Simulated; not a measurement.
# C4H5F3: single points with varied inputs

How do the results and run time of C4H5F3 respond when the settings are drawn wide?

The runs use an electronic-structure code, Gaussian basis; the settings change from run to run.

### Step 1. The molecule

The geometry comes from an earlier relaxation with PBE0-D4 in a triple-zeta def2 set; it is a stationary point, not always the lowest conformer.

SMILES `C/C=C/C(F)(F)F`, 12 atoms, charge 0, spin multiplicity 1.

Atoms are counted from 1 here; the program's logs count them from 0.

Bond lengths: C1–C2 1.486 Å, C1–H8 1.091 Å, C1–H9 1.094 Å, C1–H10 1.094 Å, C2–C3 1.324 Å, C2–H11 1.087 Å, C3–C4 1.488 Å, C3–H12 1.085 Å, C4–F5 1.344 Å, C4–F6 1.344 Å, C4–F7 1.337 Å. Angles: C2–C1–H8 111.9°, C2–C1–H9 110.5°, C2–C1–H10 110.5°, H8–C1–H9 108.6°, H8–C1–H10 108.6°, H9–C1–H10 106.5°, C1–C2–C3 124.6°, C1–C2–H11 116.9°, C3–C2–H11 118.4°, C2–C3–C4 123.5°, C2–C3–H12 122.3°, C4–C3–H12 114.2°, C3–C4–F5 111.3°, C3–C4–F6 111.2°, C3–C4–F7 113.2°, F5–C4–F6 106.4°, F5–C4–F7 107.2°, F6–C4–F7 107.2°.

### Step 2. revPBE/def2-SVPD

Set apart from the defaults: D4 dispersion, the search for lower states set to off.

Contents of in.yaml:

```yaml
crystal:
  periodic: [false, false, false]
  atoms:
    - {symbol: C, position_ang: [-0.235045, -1.958813, -0.037210]}
    - {symbol: C, position_ang: [-0.347227, -0.510330, 0.273488]}
    - {symbol: C, position_ang: [0.378848, 0.439850, -0.294911]}
    - {symbol: C, position_ang: [0.245059, 1.883865, 0.036436]}
    - {symbol: F, position_ang: [1.404409, 2.388535, 0.492560]}
    - {symbol: F, position_ang: [-0.081010, 2.604828, -1.050156]}
    - {symbol: F, position_ang: [-0.684742, 2.127984, 0.965975]}
    - {symbol: H, position_ang: [0.522753, -2.155006, -0.796749]}
    - {symbol: H, position_ang: [-1.193095, -2.350648, -0.391781]}
    - {symbol: H, position_ang: [0.019431, -2.525916, 0.863216]}
    - {symbol: H, position_ang: [-1.080860, -0.223082, 1.022126]}
    - {symbol: H, position_ang: [1.128478, 0.223333, -1.049096]}
basis:
  gaussian: {orbitals: def2-SVPD}
hamiltonian: {xc: {name: revPBE}, dispersion: d4}
scf: {lower_state_search: off}
output: {forces: true}
```

Launch:

```sh
dft run in.yaml --threads 4 --pin off --events-out ev --progress --plain --max-ram 11315MiB
```

The program printed (excerpt; [...] marks lines left out):

```text
Functional definition: revPBE
  name "revPBE"
  cite "Zhang & Yang, Phys. Rev. Lett. 80, 890 (1998) doi:10.1103/PhysRevLett.80.890"
  cite "Perdew, Burke & Ernzerhof, Phys. Rev. Lett. 77, 3865 (1996) doi:10.1103/PhysRevLett.77.3865"
[...]
1551 factors; their error is unknown
[...]
mean field -12367.54354976 eV, -454.4988424315 hartree, gradient 1.7e-6 eV, S^2 0.000000; 0 other end points of the search recorded, 0 dependent functions left out
[...]
reference -12367.54361483 eV, -454.4988448229 hartree; 28, 28 occupied and 161, 161 virtual orbitals, 1551 factors
Total energy: -12368.31397019 eV, -454.5271548601 hartree
Atom 0 at    -0.235045    -1.958813    -0.037210 Å, force     0.005759     0.068054     0.003867 eV/Å
Atom 1 at    -0.347227    -0.510330     0.273488 Å, force    -0.373432    -0.691207     0.264064 eV/Å
Atom 2 at     0.378848     0.439850    -0.294911 Å, force     0.369885     0.546792    -0.280613 eV/Å
Atom 3 at     0.245059     1.883865     0.036436 Å, force     0.031481    -0.594079    -0.114155 eV/Å
Atom 4 at     1.404409     2.388535     0.492560 Å, force     1.122817     0.426803     0.432767 eV/Å
Atom 5 at    -0.081010     2.604828    -1.050156 Å, force    -0.315729     0.636329    -1.060949 eV/Å
Atom 6 at    -0.684742     2.127984     0.965975 Å, force    -0.858981     0.188251     0.853695 eV/Å
Atom 7 at     0.522753    -2.155006    -0.796749 Å, force     0.343680    -0.105666    -0.346763 eV/Å
Atom 8 at    -1.193095    -2.350648    -0.391781 Å, force    -0.443423    -0.204590    -0.153069 eV/Å
Atom 9 at     0.019431    -2.525916     0.863216 Å, force     0.103560    -0.283541     0.413052 eV/Å
Atom 10 at    -1.080860    -0.223082     1.022126 Å, force    -0.354305     0.121315     0.359066 eV/Å
Atom 11 at     1.128478     0.223333    -1.049096 Å, force     0.368689    -0.108461    -0.370962 eV/Å
Dipole moment:    -0.049216    -0.617277    -0.038814 e Å
Checks for a lower state left out: stability, starts, cluster_reference, orbital_swaps, neighbouring_geometries, increment
```

Wall time 1.4 s (4 threads of Arm Neoverse V2, shared host).

Largest force 1.277 eV/Å, dipole 2.98 D.

### Step 3. B3LYP5/def2-TZVPP

Changes to in.yaml since step 2:

```diff
@@ -16,5 +16,3 @@
 basis:
-  gaussian: {orbitals: def2-SVPD}
-hamiltonian: {xc: {name: revPBE}, dispersion: d4}
-scf: {lower_state_search: off}
-output: {forces: true}
+  gaussian: {orbitals: def2-TZVPP}
+hamiltonian: {xc: {name: B3LYP5}}
```

Launched as before.

The program printed (excerpt; [...] marks lines left out):

```text
Functional definition: B3LYP5
  name "B3LYP5"
  cite "Stephens, Devlin, Chabalowski & Frisch, J. Phys. Chem. 98, 11623 (1994) doi:10.1021/j100096a001"
  cite "Becke, Phys. Rev. A 38, 3098 (1988) doi:10.1103/PhysRevA.38.3098"
  cite "Lee, Yang & Parr, Phys. Rev. B 37, 785 (1988) doi:10.1103/PhysRevB.37.785"
  cite "Vosko, Wilk & Nusair, Can. J. Phys. 58, 1200 (1980) doi:10.1139/p80-159"
[...]
1483 factors; their error is unknown
[...]
mean field -12379.76912566 eV, -454.9481240591 hartree, gradient 3.1e-5 eV, S^2 0.000000; 0 other end points of the search recorded, 0 dependent functions left out
reference -12379.76937759 eV, -454.9481333175 hartree; 28, 28 occupied and 259, 259 virtual orbitals, 1483 factors
Total energy: -12379.76937759 eV, -454.9481333175 hartree
```

Wall time 3 s (4 threads of Arm Neoverse V2, shared host).

### Step 4. B2PLYP/def2-mTZVP

Options: atoms shaken by 0.03 Å.

Contents of in.yaml:

```yaml
crystal:
  periodic: [false, false, false]
  atoms:
    - {symbol: C, position_ang: [-0.217902, -1.954317, -0.039290]}
    - {symbol: C, position_ang: [-0.408428, -0.506664, 0.315799]}
    - {symbol: C, position_ang: [0.432539, 0.435591, -0.353702]}
    - {symbol: C, position_ang: [0.232026, 1.883245, 0.084829]}
    - {symbol: F, position_ang: [1.415441, 2.376065, 0.498414]}
    - {symbol: F, position_ang: [-0.089301, 2.609987, -1.065388]}
    - {symbol: F, position_ang: [-0.666238, 2.135462, 0.989213]}
    - {symbol: H, position_ang: [0.505073, -2.128786, -0.765948]}
    - {symbol: H, position_ang: [-1.165431, -2.362756, -0.397673]}
    - {symbol: H, position_ang: [0.018292, -2.512836, 0.856939]}
    - {symbol: H, position_ang: [-1.022515, -0.209103, 1.035839]}
    - {symbol: H, position_ang: [1.086214, 0.213998, -1.066559]}
basis:
  gaussian: {orbitals: def2-mTZVP}
hamiltonian: {xc: {name: B2PLYP}}
```

Launched as before.

The program printed (excerpt; [...] marks lines left out):

```text
Functional definition: B2PLYP
  name "B2PLYP"
  cite "Grimme, J. Chem. Phys. 124, 034108 (2006) doi:10.1063/1.2148954"
  cite "Becke, Phys. Rev. A 38, 3098 (1988) doi:10.1103/PhysRevA.38.3098"
  cite "Lee, Yang & Parr, Phys. Rev. B 37, 785 (1988) doi:10.1103/PhysRevB.37.785"
[...]
1326 factors; integrals over basis functions are off by at most 9.7e-4 eV
[...]
mean field -12363.32849937 eV, -454.3439421866 hartree, gradient 6.2e-6 eV, S^2 0.000000; 0 other end points of the search recorded, 0 dependent functions left out
7 core orbitals not correlated: weight in the atoms' cores, before any rotation towards them, 1.000 or more for the frozen orbitals, at most 0.000 for the correlated occupied ones
reference -12363.32866104 eV, -454.3439481279 hartree; 21, 21 occupied and 120, 120 virtual orbitals, 1326 factors
second order -36.95764196 eV of doubles, -0.00000000 eV of singles
Total energy: -12373.30722437 eV, -454.7106535666 hartree
```

It took 2.7 s on 4 threads of Arm Neoverse V2, shared host.

### Step 5. PBE0-DH/def2-TZVPD

Set apart from the defaults: charge -1, multiplicity 2, relativity set to scalar, high accuracy.

Contents of in.yaml:

```yaml
crystal:
  periodic: [false, false, false]
  atoms:
    - {symbol: C, position_ang: [-0.235045, -1.958813, -0.037210]}
    - {symbol: C, position_ang: [-0.347227, -0.510330, 0.273488]}
    - {symbol: C, position_ang: [0.378848, 0.439850, -0.294911]}
    - {symbol: C, position_ang: [0.245059, 1.883865, 0.036436]}
    - {symbol: F, position_ang: [1.404409, 2.388535, 0.492560]}
    - {symbol: F, position_ang: [-0.081010, 2.604828, -1.050156]}
    - {symbol: F, position_ang: [-0.684742, 2.127984, 0.965975]}
    - {symbol: H, position_ang: [0.522753, -2.155006, -0.796749]}
    - {symbol: H, position_ang: [-1.193095, -2.350648, -0.391781]}
    - {symbol: H, position_ang: [0.019431, -2.525916, 0.863216]}
    - {symbol: H, position_ang: [-1.080860, -0.223082, 1.022126]}
    - {symbol: H, position_ang: [1.128478, 0.223333, -1.049096]}
basis:
  gaussian: {orbitals: def2-TZVPD}
total_charge: -1
magnetization: {spin_polarized: true, initial_magnetization: 1}
hamiltonian: {xc: {name: PBE0-DH}, pseudopotentials: {relativity: scalar}}
accuracy: high
```

Launched as before.

The program printed (excerpt; [...] marks lines left out):

```text
Functional definition: PBE0-DH
  name "PBE0-DH"
  cite "Brémond & Adamo, J. Chem. Phys. 135, 024106 (2011) doi:10.1063/1.3604569"
  cite "Perdew, Burke & Ernzerhof, Phys. Rev. Lett. 77, 3865 (1996) doi:10.1103/PhysRevLett.77.3865"
[...]
5145 factors; integrals over basis functions are off by at most 4.7e-9 eV
[...]
mean field -12373.72783427 eV, -454.7261106956 hartree, gradient 2.9e-8 eV, S^2 0.750218; 8 other end points of the search recorded, 0 dependent functions left out
7 core orbitals not correlated: weight in the atoms' cores, before any rotation towards them, 1.000 or more for the frozen orbitals, at most 0.000 for the correlated occupied ones
reference -12373.72783623 eV, -454.7261107674 hartree; 22, 21 occupied and 284, 285 virtual orbitals, 5145 factors
second order -46.11429481 eV of doubles, -0.00000000 eV of singles
Total energy: -12379.49212308 eV, -454.9379444019 hartree
Relativity: scalar
```

Run time: 3.7 min. Hardware: 4 threads of Arm Neoverse V2, shared host; peak memory 3.8 GiB.

⟨S²⟩ 0.750.

### Step 6. HF/aug-cc-pVTZ

This run has multiplicity 3, density fitting with def2-universal-jkfit.

Changes to in.yaml since step 5:

```diff
@@ -16,6 +16,4 @@
 basis:
-  gaussian: {orbitals: def2-TZVPD}
-total_charge: -1
-magnetization: {spin_polarized: true, initial_magnetization: 1}
-hamiltonian: {xc: {name: PBE0-DH}, pseudopotentials: {relativity: scalar}}
-accuracy: high
+  gaussian: {orbitals: aug-cc-pVTZ, fitting: {mean_field: def2-universal-jkfit}}
+magnetization: {spin_polarized: true, initial_magnetization: 2}
+hamiltonian: {xc: {name: HF}}
```

The command is unchanged.

The program printed:

```text
Functional definition: HF
  name "HF"
  cite "Fock, Z. Phys. 61, 126 (1930) doi:10.1007/BF01340294"
  parent pbe
  exchange = exact_x
  correlation = 0
621 factors; integrals over basis functions are off by at most 9.3e-1 eV
mean field evaluation 1: about -12313.6806 eV, gradient 3.5e1 eV
mean field evaluation 2: about -12318.4176 eV, gradient 1.8e1 eV
mean field evaluation 4: about -12319.7549 eV, gradient 1.4e0 eV
mean field evaluation 8: about -12319.7814 eV, gradient 1.7e-5 eV
mean field -12319.78140911 eV, -452.7436161369 hartree, gradient 1.7e-5 eV, S^2 2.022190; 0 other end points of the search recorded, 0 dependent functions left out
reference -12319.78140911 eV, -452.7436161369 hartree; 29, 27 occupied and 408, 410 virtual orbitals, 621 factors
Total energy: -12319.78140911 eV, -452.7436161369 hartree
```

Wall time 7 s (4 threads of Arm Neoverse V2, shared host); peak memory 0.99 GiB.

⟨S²⟩ 2.022.

(Part 1 of 2 ends here.)
